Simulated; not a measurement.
# SrAg5: a listed cell, distorted in several ways

Aim: see how energy, forces, stress and gap of SrAg5 answer to further strains and shifts. Nothing is relaxed unless a step says so.

Program: an electronic-structure code. Level of theory: DFT PBEsol, scalar-relativistic, plane waves, PAW. These are calculated values, not measurements.

### 1 Starting point

The structure is hexagonal, space group P6/mmm (No. 191). The conventional cell has a = 5.675 Å, b = 5.675 Å, c = 4.619 Å, α = 90.00°, β = 90.00°, γ = 120.00°. Sr (site symmetry 6/mmm) has 18 Ag at 3.28 to 3.66 Å as nearest neighbours. Around Ag (site symmetry -6m2) lie 6 Ag at 2.83 Å. Around Ag (site symmetry mmm) lie 8 Ag at 2.83 to 2.84 Å.

Coordinates:

```cif
data_structure
_symmetry_space_group_name_H-M 'P 1'
_symmetry_Int_Tables_number 1
_cell_length_a 5.6750
_cell_length_b 5.6750
_cell_length_c 4.6190
_cell_angle_alpha 90.000
_cell_angle_beta 90.000
_cell_angle_gamma 120.000
_cell_volume 128.83
loop_
_atom_site_label
_atom_site_type_symbol
_atom_site_fract_x
_atom_site_fract_y
_atom_site_fract_z
_atom_site_occupancy
Sr1 Sr 0.00000 0.00000 0.00000 1
Ag1 Ag 0.33333 0.66667 0.00000 1
Ag2 Ag 0.66667 0.33333 0.00000 1
Ag3 Ag 0.50000 0.00000 0.50000 1
Ag4 Ag 0.50000 0.50000 0.50000 1
Ag5 Ag 0.00000 0.50000 0.50000 1
```

The structure comes from the Crystallography Open Database.

### 2 A distortion of lower symmetry

The change: strain xx, yy, zz, yz, xz, xy = +3.9, +3.9, +0.9, +0.0, +0.0, +0.0 %; atoms moved by 0.15 Å root mean square, at most 0.21 Å.

Input file input.yaml:

```yaml
crystal:
  lattice:
    - [5.8956421257, 0.0, 0.0]
    - [-2.9478210628, 5.1057758525, 0.0]
    - [0.0, 0.0, 4.66001672]
  atoms:
    - { symbol: Sr, position: [0.0, 0.0, 0.0] }
    - { symbol: Ag, position: [0.3333333333, 0.6666666667, 0.0] }
    - { symbol: Ag, position: [0.6666666667, 0.3333333333, 0.0] }
    - { symbol: Ag, position: [0.462619894, 0.0, 0.5] }
    - { symbol: Ag, position: [0.537380106, 0.537380106, 0.5] }
    - { symbol: Ag, position: [0.0, 0.462619894, 0.5] }
basis:
  ecutwfc: 420
kpoints:
  mp_grid: { grid: [9, 9, 8] }
hamiltonian:
  xc: pbesol
scf:
  occupations: { method: gaussian, width: 0.1 }
output:
  forces: true
  stress: true
  eigenvalues: true
```

The log of the run, cut to the lines that bear on the results:

```text
Warning: RAYON_NUM_THREADS=1 ignored (pool sized by the plan → 1); use --threads N
[...]
Pseudopotentials: kind: paw
Pseudopotential: Sr, paw, valence charge 10, recommended cutoff 420 eV (normal), Sr.paw
Pseudopotential: Ag, paw, valence charge 19, recommended cutoff 420 eV (normal), Ag.paw
Functional definition: PBEsol
[...]
Crystal: 6 atoms, lattice volume = 140.275 Å³
Basis set: ecut = 420 eV, 2739 PW (Γ), exchange–correlation on 80×80×64 points (8 copies of the dense FFT grid, shifted against one another)
Bands: 63, of which v1, the nominal top of the filled ones, is band 53 counted from 1 (52 counted from 0)
Symmetry: 12 space group operations
Space group: P-62m (ITA 189), of the structure as read, at distance tolerance 5.2e-5 Å
k-points: 60 of 648 (time reversal used)
[...]
SCF iter   1: F=—  HF=-41104.086627 eV  |F-HF|=—  |Δ(HF+E_count)|=         —  Δρ=7.63e-3  dr2=7.98e-2  ethr=1.77e-3  ⟨swp⟩=7.8  Hψ=15920  notcnv=0  defer=30
[...]
SCF iter   8: F=-41104.067398 eV  HF=-41104.067398 eV  |F-HF|=6.48e-10  |Δ(HF+E_count)|=   1.72e-8  Δρ=2.63e-6  dr2=1.49e-8  ethr=9.52e-11  ⟨swp⟩=10.1  Hψ=15754  notcnv=0
[...]
SCF converged after 8 iterations
Free energy (F): -41104.067398 eV
[...]
E sigma→0 (E₀):  -41104.060004 eV
Entropy (-TS):   -0.014788 eV (-2.465 meV/atom)
Fermi energy:    12.106661 eV
[...]
--- Forces (eV/Å), atoms counted from 1 ---
  atom   1  Sr     0.00000000     0.00000000     0.00000000
  atom   2  Ag    -0.00000000    -0.00000000     0.00000000
  atom   3  Ag     0.00000000     0.00000000     0.00000000
  atom   4  Ag     0.33657419    -0.00000000     0.00000000
  atom   5  Ag    -0.16828709    -0.29148180     0.00000000
  atom   6  Ag    -0.16828709     0.29148180     0.00000000
[...]
--- Stress (GPa, compression-positive) ---
       -6.577465       0.000000       0.000000
        0.000000      -6.577465       0.000000
        0.000000       0.000000      -6.542494
  P = ⅓ Tr σ = -6.5658 GPa (-65.658 kbar)
--- Band table (eV; the first three rows and the last of 60) ---
[...]
```

It took 40 s on 1 thread of an Arm CPU, shared host; peak memory 0.59 GiB.

Sizes of the forces (eV/Å): Sr1 0.00, Ag2 0.00, Ag3 0.00, Ag4 0.34, Ag5 0.34, Ag6 0.34.

### 3 A distortion that keeps the symmetry

What differs from the listed cell: strain xx, yy, zz, yz, xz, xy = +6.4, +6.4, -2.6, +0.0, +0.0, +0.0 %.

Input file input.yaml:

```yaml
crystal:
  lattice:
    - [6.0383683303, 0.0, 0.0]
    - [-3.0191841651, 5.2293803715, 0.0]
    - [0.0, 0.0, 4.49904457]
  atoms:
    - { symbol: Sr, position: [0.0, 0.0, 0.0] }
    - { symbol: Ag, position: [0.3333333333, 0.6666666667, 0.0] }
    - { symbol: Ag, position: [0.6666666667, 0.3333333333, 0.0] }
    - { symbol: Ag, position: [0.5, 0.0, 0.5] }
    - { symbol: Ag, position: [0.5, 0.5, 0.5] }
    - { symbol: Ag, position: [0.0, 0.5, 0.5] }
basis:
  ecutwfc: 420
kpoints:
  mp_grid: { grid: [9, 9, 8] }
hamiltonian:
  xc: pbesol
scf:
  occupations: { method: gaussian, width: 0.1 }
output:
  forces: true
  stress: true
  eigenvalues: true
```

The log of the run, cut to the lines that bear on the results:

```text
Warning: RAYON_NUM_THREADS=1 ignored (pool sized by the plan → 1); use --threads N
[...]
Pseudopotentials: kind: paw
Pseudopotential: Sr, paw, valence charge 10, recommended cutoff 420 eV (normal), Sr.paw
Pseudopotential: Ag, paw, valence charge 19, recommended cutoff 420 eV (normal), Ag.paw
Functional definition: PBEsol
[...]
Crystal: 6 atoms, lattice volume = 142.066 Å³
Basis set: ecut = 420 eV, 2781 PW (Γ), exchange–correlation on 90×90×64 points (8 copies of the dense FFT grid, shifted against one another)
Bands: 63, of which v1, the nominal top of the filled ones, is band 53 counted from 1 (52 counted from 0)
Symmetry: 24 space group operations
Space group: P6/mmm (ITA 191), of the structure as read, at distance tolerance 5.2e-5 Å
k-points: 60 of 648
[...]
SCF iter   1: F=—  HF=-41104.088965 eV  |F-HF|=—  |Δ(HF+E_count)|=         —  Δρ=7.88e-3  dr2=8.69e-2  ethr=1.77e-3  ⟨swp⟩=7.9  Hψ=15693  notcnv=0  defer=37
[...]
SCF iter   7: F=-41104.068744 eV  HF=-41104.068744 eV  |F-HF|=6.91e-9  |Δ(HF+E_count)|=   3.49e-8  Δρ=4.82e-6  dr2=5.21e-8  ethr=9.52e-11  ⟨swp⟩=8.6  Hψ=18940  notcnv=0
[...]
SCF converged after 7 iterations
Free energy (F): -41104.068744 eV
[...]
E sigma→0 (E₀):  -41104.062995 eV
Entropy (-TS):   -0.011498 eV (-1.916 meV/atom)
Fermi energy:    11.946304 eV
[...]
--- Forces (eV/Å), atoms counted from 1 ---
  atom   1  Sr     0.00000000     0.00000000    -0.00000000
  atom   2  Ag     0.00000000    -0.00000000     0.00000000
  atom   3  Ag    -0.00000000     0.00000000    -0.00000000
  atom   4  Ag     0.00000000     0.00000000     0.00000000
  atom   5  Ag     0.00000000    -0.00000000     0.00000000
  atom   6  Ag     0.00000000    -0.00000000     0.00000000
[...]
--- Stress (GPa, compression-positive) ---
       -7.223594       0.000000       0.000000
        0.000000      -7.223594       0.000000
        0.000000       0.000000      -4.865021
  P = ⅓ Tr σ = -6.4374 GPa (-64.374 kbar)
--- Band table (eV; the first three rows and the last of 60) ---
[...]
```

Wall time 24 s (1 thread of an Arm CPU, shared host); peak memory 0.61 GiB.

### 4 All points side by side

```
step                                  case  energy (meV/atom)  pressure (GPa)  largest force (eV/Å)  gap on the mesh (eV)
                  listed cell, run earlier                  0            -2.1                  0.00                  0.00
   2        a distortion of lower symmetry              +71.9            -6.6                  0.34                  0.00
   3  a distortion that keeps the symmetry              +71.4            -6.4                  0.00                  0.00
```

Energies are counted from the listed cell, with the smearing taken to zero. A gap of 0.00 means none on the mesh at this level.

**Reading.** The listed cell carries -2.1 GPa and forces up to 0.00 eV/Å at this level, so it is not this functional's equilibrium. No comparable point lies below the listed cell. The costliest is step 2, at 72 meV/atom. Among the distorted cells of the listed formula and level the largest force, 0.34 eV/Å, comes in step 2, shared by 3 atoms. The distorted cells of the listed formula and level show no gap on the mesh.
